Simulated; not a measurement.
# CH4Ge (quintet): correlated methods under varied settings

What do other methods and options give for CH4Ge (quintet) at this geometry, and how long do they take?

Method: the settings change from run to run; program: unnamed code, Gaussian basis.

21 further runs of the same task are left out: 5 that didn't finish, 16 set aside as unsound or not needed.

## (1) What is computed

The geometry is a PBE0/def2-TZVP stationary point (not a proven minimum) of the parent state, kept for this charge and spin. No spin-orbit coupling is included. The filled d shell of Ge may be among the frozen orbitals whatever the setting's name suggests; the logs give the count.

6 atoms, charge 0, spin multiplicity 5.

Atoms are counted from 1 here; the program's logs count them from 0.

Bond lengths: Ge1–C2 1.973 Å, Ge1–H3 1.548 Å, C2–H4 1.089 Å, C2–H5 1.091 Å, C2–H6 1.091 Å. Angles: C2–Ge1–H3 119.8°, Ge1–C2–H4 109.1°, Ge1–C2–H5 109.5°, Ge1–C2–H6 109.5°, H4–C2–H5 109.2°, H4–C2–H6 109.2°, H5–C2–H6 110.2°.

Coordinates:

```xyz
6
charge 0, multiplicity 5
Ge    0.0000   -0.0339    0.3367
C     0.0000    0.0760   -1.6330
H     0.0000    1.2646    1.1794
H     0.0000   -0.9316   -2.0470
H     0.8946    0.6023   -1.9682
H    -0.8946    0.6023   -1.9682
```

## (2) BCCD(T)/6-31G

in.yaml

```yaml
crystal:
  periodic: [false, false, false]
  atoms:
    - {symbol: Ge, position_ang: [0.000000, -0.033908, 0.336669]}
    - {symbol: C, position_ang: [0.000000, 0.076047, -1.633008]}
    - {symbol: H, position_ang: [0.000000, 1.264562, 1.179449]}
    - {symbol: H, position_ang: [0.000000, -0.931556, -2.046951]}
    - {symbol: H, position_ang: [0.894568, 0.602256, -1.968225]}
    - {symbol: H, position_ang: [-0.894568, 0.602256, -1.968225]}
basis:
  gaussian: {orbitals: 6-31G}
magnetization: {spin_polarized: true, initial_magnetization: 4}
hamiltonian: {xc: {name: B3LYP}}
correlation: {method: bccd_t, electrons: outside_noble_gas}
output: {forces: true}
```

Command:

```bash
dft run in.yaml --threads 1 --pin off --events-out ev --progress --plain --max-ram 2393MiB
```

The log of the run:

```text
Functional definition: B3LYP
  name "B3LYP"
  cite "Stephens, Devlin, Chabalowski & Frisch, J. Phys. Chem. 98, 11623 (1994) doi:10.1021/j100096a001"
  cite "Becke, Phys. Rev. A 38, 3098 (1988) doi:10.1103/PhysRevA.38.3098"
  cite "Lee, Yang & Parr, Phys. Rev. B 37, 785 (1988) doi:10.1103/PhysRevB.37.785"
  cite "Vosko, Wilk & Nusair, Can. J. Phys. 58, 1200 (1980) doi:10.1139/p80-159"
  parameter a0 = 0.2
  parameter ax = 0.72
  parameter ac = 0.81
  exchange = (1 - a0 - ax)*slater_x + ax*b88_x + a0*exact_x
  correlation = (1 - ac)*vwn_rpa_c + ac*lyp_c
505 factors; integrals over basis functions are off by at most 4.7e-4 eV
mean field evaluation 1: about -57599.2674 eV, gradient 2.3e1 eV
mean field evaluation 2: about -57599.3177 eV, gradient 2.3e1 eV
mean field evaluation 4: about -57601.9780 eV, gradient 2.1e0 eV
mean field evaluation 8: about -57602.0223 eV, gradient 5.7e-2 eV
mean field evaluation 16: about -57602.0224 eV, gradient 2.7e-5 eV
mean field -57602.02236380 eV, -2116.8352778166 hartree, gradient 4.4e-6 eV, S^2 6.003032; 2 other end points of the search recorded, 0 dependent functions left out
15 core orbitals not correlated: weight in the atoms' cores, before any rotation towards them, 0.997 or more for the frozen orbitals, at most 0.001 for the correlated occupied ones
reference -57548.27573808 eV, -2114.8601257521 hartree; 8, 4 occupied and 23, 27 virtual orbitals, 505 factors
second order -3.27377172 eV of doubles, -0.19300546 eV of singles
cycle   1  -3.87839431 eV  change   -4.2e-1 eV  update   6.4e-2
cycle   2  -4.07044262 eV  change   -1.9e-1 eV  update   2.8e-2
cycle   3  -4.13909795 eV  change   -6.9e-2 eV  update   1.5e-2
cycle   4  -4.14414709 eV  change   -5.0e-3 eV  update   7.5e-3
cycle   5  -4.14532576 eV  change   -1.2e-3 eV  update   3.5e-3
cycle   6  -4.14504316 eV  change    2.8e-4 eV  update   1.8e-3
cycle   7  -4.14526398 eV  change   -2.2e-4 eV  update   1.1e-3
cycle   8  -4.14550275 eV  change   -2.4e-4 eV  update   6.8e-4
cycle   9  -4.14536214 eV  change    1.4e-4 eV  update   3.4e-4
cycle  10  -4.14534358 eV  change    1.9e-5 eV  update   1.8e-4
cycle  11  -4.14530009 eV  change    4.3e-5 eV  update   9.9e-5
cycle  12  -4.14529963 eV  change    4.6e-7 eV  update   4.5e-5
cycle  13  -4.14527602 eV  change    2.4e-5 eV  update   1.9e-5
cycle  14  -4.14526884 eV  change    7.2e-6 eV  update   8.1e-6
cycle  15  -4.14526914 eV  change   -3.1e-7 eV  update   3.5e-6
cycle  16  -4.14527038 eV  change   -1.2e-6 eV  update   1.6e-6
cycle  17  -4.14527109 eV  change   -7.2e-7 eV  update   7.4e-7
perturbative correction -0.08606361 eV, -0.0031627793 hartree
the calculation of the forces begins
mean field evaluation 32: about -57602.0224 eV, gradient 5.4e-6 eV
Total energy: -57552.50707278 eV, -2115.0156244343 hartree
Atom 0 at     0.000000    -0.033908     0.336669 Å, force     0.000000    -1.313202     3.658004 eV/Å
Atom 1 at     0.000000     0.076047    -1.633008 Å, force    -0.000000     0.029133    -7.648011 eV/Å
Atom 2 at     0.000000     1.264562     1.179449 Å, force    -0.000000     1.947290     2.721397 eV/Å
Atom 3 at     0.000000    -0.931556    -2.046951 Å, force    -0.000000    -1.252087     0.188276 eV/Å
Atom 4 at     0.894568     0.602256    -1.968225 Å, force     0.403023     0.294433     0.540167 eV/Å
Atom 5 at    -0.894568     0.602256    -1.968225 Å, force    -0.403023     0.294433     0.540167 eV/Å
Dipole moment:     0.000000    -0.034678    -0.394867 e Å
```

It took 8 s on 1 thread of Arm Neoverse V1, shared host.

From the report: ⟨S²⟩ of the determinant 6.003 (pure quintet: 6.00); correlation -4.2313 eV; largest double amplitude 0.09.

## (3) HF/6-31G

Edit in.yaml of step 2 so:

```diff
@@ -11,5 +11,4 @@
   gaussian: {orbitals: 6-31G}
-magnetization: {spin_polarized: true, initial_magnetization: 4}
-hamiltonian: {xc: {name: B3LYP}}
-correlation: {method: bccd_t, electrons: outside_noble_gas}
-output: {forces: true}
+magnetization: {spin_polarized: false, initial_magnetization: 4}
+hamiltonian: {xc: hf}
+output: {forces: true, orbitals: {seedname: orbitals}}
```

The command is unchanged.

The log of the run:

```text
Functional definition: HF
  name "HF"
  cite "Fock, Z. Phys. 61, 126 (1930) doi:10.1007/BF01340294"
  parent pbe
  exchange = exact_x
  correlation = 0
505 factors; integrals over basis functions are off by at most 4.7e-4 eV
mean field evaluation 1: about -57547.0532 eV, gradient 1.3e1 eV
mean field evaluation 2: about -57547.0542 eV, gradient 1.3e1 eV
mean field evaluation 4: about -57548.4761 eV, gradient 2.3e0 eV
mean field evaluation 8: about -57548.5324 eV, gradient 2.6e-2 eV
mean field evaluation 16: about -57542.2635 eV, gradient 1.4e1 eV
mean field evaluation 32: about -57545.4939 eV, gradient 9.5e0 eV
mean field -57548.53237855 eV, -2114.8695571154 hartree, gradient 2.4e-5 eV, S^2 6.000000; 0 other end points of the search recorded, 0 dependent functions left out
the calculation of the forces begins
reference -57548.53237855 eV, -2114.8695571154 hartree; 23, 19 occupied and 23, 27 virtual orbitals, 505 factors
Total energy: -57548.53237855 eV, -2114.8695571154 hartree
Atom 0 at     0.000000    -0.033908     0.336669 Å, force     0.000000    -0.713769     4.713076 eV/Å
Atom 1 at     0.000000     0.076047    -1.633008 Å, force     0.000000     0.087711    -9.491769 eV/Å
Atom 2 at     0.000000     1.264562     1.179449 Å, force    -0.000000     1.370226     2.500388 eV/Å
Atom 3 at     0.000000    -0.931556    -2.046951 Å, force    -0.000000    -0.643695     0.589671 eV/Å
Atom 4 at     0.894568     0.602256    -1.968225 Å, force    -0.216711    -0.050237     0.844317 eV/Å
Atom 5 at    -0.894568     0.602256    -1.968225 Å, force     0.216711    -0.050237     0.844317 eV/Å
Dipole moment:     0.000000    -0.086630    -0.472272 e Å
```

It took 1.2 s on 1 thread of Arm Neoverse V1, shared host.

## (4) BCCD on ROHF/def2-SVP

Edit in.yaml of step 3 so:

```diff
@@ -10,5 +10,5 @@
 basis:
-  gaussian: {orbitals: 6-31G}
+  gaussian: {orbitals: def2-SVP, point_charges: [{charge: 1.00, position_ang: [3.805, -0.498, 0.400]}]}
 magnetization: {spin_polarized: false, initial_magnetization: 4}
-hamiltonian: {xc: hf}
-output: {forces: true, orbitals: {seedname: orbitals}}
+hamiltonian: {pseudopotentials: {relativity: none}}
+correlation: {method: bccd, electrons: outside_noble_gas}
```

The command is unchanged.

The log of the run:

```text
Functional definition: HF
  name "HF"
  cite "Fock, Z. Phys. 61, 126 (1930) doi:10.1007/BF01340294"
  parent pbe
  exchange = exact_x
  correlation = 0
668 factors; integrals over basis functions are off by at most 1.2e-3 eV
mean field evaluation 1: about -57548.6255 eV, gradient 1.5e1 eV
mean field evaluation 2: about -57548.6299 eV, gradient 1.5e1 eV
mean field evaluation 4: about -57550.4745 eV, gradient 2.9e0 eV
mean field evaluation 8: about -57550.6121 eV, gradient 2.5e-1 eV
mean field evaluation 16: about -57550.6214 eV, gradient 2.2e-6 eV
mean field evaluation 32: about -57550.6214 eV, gradient 1.8e-3 eV
mean field evaluation 64: about -57547.3807 eV, gradient 2.9e0 eV
mean field evaluation 96: about -57547.6709 eV, gradient 2.8e0 eV
mean field evaluation 128: about -57550.3473 eV, gradient 3.9e0 eV
mean field evaluation 160: about -57547.6116 eV, gradient 2.9e0 eV
mean field evaluation 192: about -57546.2018 eV, gradient 5.0e-3 eV
mean field -57550.62135702 eV, -2114.9463256582 hartree, gradient 2.2e-6 eV, S^2 6.000000; 5 other end points of the search recorded, 0 dependent functions left out
mean field evaluation 224: about -57550.0768 eV, gradient 4.1e0 eV
determinant -57550.62135702 eV, -2114.9463256582 hartree, with singles and doubles -57557.08353540 eV, -2115.1838063335 hartree
determinant -57547.27049295 eV, -2114.8231836750 hartree, with singles and doubles -57553.73163711 eV, -2115.0606263433 hartree
15 core orbitals not correlated: weight in the atoms' cores, before any rotation towards them, 0.999 or more for the frozen orbitals, at most 0.001 for the correlated occupied ones
reference -57550.62135702 eV, -2114.9463256582 hartree; 8, 4 occupied and 43, 47 virtual orbitals, 668 factors
second order -5.44701581 eV of doubles, -0.10188750 eV of singles
cycle   1  -6.45626505 eV  change    5.9e-3 eV  update   6.9e-3
cycle   2  -6.45442154 eV  change    1.8e-3 eV  update   2.8e-3
cycle   3  -6.45372760 eV  change    6.9e-4 eV  update   2.2e-3
cycle   4  -6.45270197 eV  change    1.0e-3 eV  update   1.7e-3
cycle   5  -6.45324714 eV  change   -5.5e-4 eV  update   1.1e-3
cycle   6  -6.45321339 eV  change    3.4e-5 eV  update   4.4e-4
cycle   7  -6.45334093 eV  change   -1.3e-4 eV  update   1.4e-4
cycle   8  -6.45336721 eV  change   -2.6e-5 eV  update   5.4e-5
cycle   9  -6.45336174 eV  change    5.5e-6 eV  update   2.9e-5
cycle  10  -6.45336384 eV  change   -2.1e-6 eV  update   1.4e-5
Total energy: -57557.07472086 eV, -2115.1834824050 hartree
```

Run time: 9 s. Hardware: 1 thread of Arm Neoverse V1, shared host.

From the report: correlation -6.4534 eV; largest double amplitude 0.08.

## (5) MP2 on UHF/6-31G

Edit in.yaml of step 4 so:

```diff
@@ -10,5 +10,5 @@
 basis:
-  gaussian: {orbitals: def2-SVP, point_charges: [{charge: 1.00, position_ang: [3.805, -0.498, 0.400]}]}
-magnetization: {spin_polarized: false, initial_magnetization: 4}
-hamiltonian: {pseudopotentials: {relativity: none}}
-correlation: {method: bccd, electrons: outside_noble_gas}
+  gaussian: {orbitals: 6-31G}
+magnetization: {spin_polarized: true, initial_magnetization: 4}
+correlation: {method: mp2, electrons: outside_noble_gas}
+scf: {lower_state_search: off}
```

Same command.

The log of the run:

```text
Functional definition: HF
  name "HF"
  cite "Fock, Z. Phys. 61, 126 (1930) doi:10.1007/BF01340294"
  parent pbe
  exchange = exact_x
  correlation = 0
these checks for a lower state are left out or cut short: stability, starts, cluster_reference, orbital_swaps, neighbouring_geometries, increment
505 factors; integrals over basis functions are off by at most 4.7e-4 eV
mean field evaluation 1: about -57547.1322 eV, gradient 1.1e1 eV
mean field evaluation 2: about -57547.1339 eV, gradient 1.1e1 eV
mean field evaluation 4: about -57548.5784 eV, gradient 1.9e0 eV
mean field evaluation 8: about -57548.6563 eV, gradient 1.3e-1 eV
mean field evaluation 16: about -57548.6582 eV, gradient 2.6e-6 eV
mean field -57548.65817055 eV, -2114.8741798862 hartree, gradient 2.6e-6 eV, S^2 6.013168; 0 other end points of the search recorded, 0 dependent functions left out
15 core orbitals not correlated: weight in the atoms' cores, before any rotation towards them, 0.997 or more for the frozen orbitals, at most 0.002 for the correlated occupied ones
reference -57548.65817055 eV, -2114.8741798862 hartree; 8, 4 occupied and 23, 27 virtual orbitals, 505 factors
second order -3.08259229 eV of doubles, -0.00000000 eV of singles
Total energy: -57551.74076284 eV, -2114.9874630633 hartree
Checks for a lower state left out: stability, starts, cluster_reference, orbital_swaps, neighbouring_geometries, increment
```

Wall time 0.6 s (1 thread of Arm Neoverse V1, shared host).

From the report: ⟨S²⟩ of the determinant 6.013 (pure quintet: 6.00).

(Continued in part 2 of 2.)
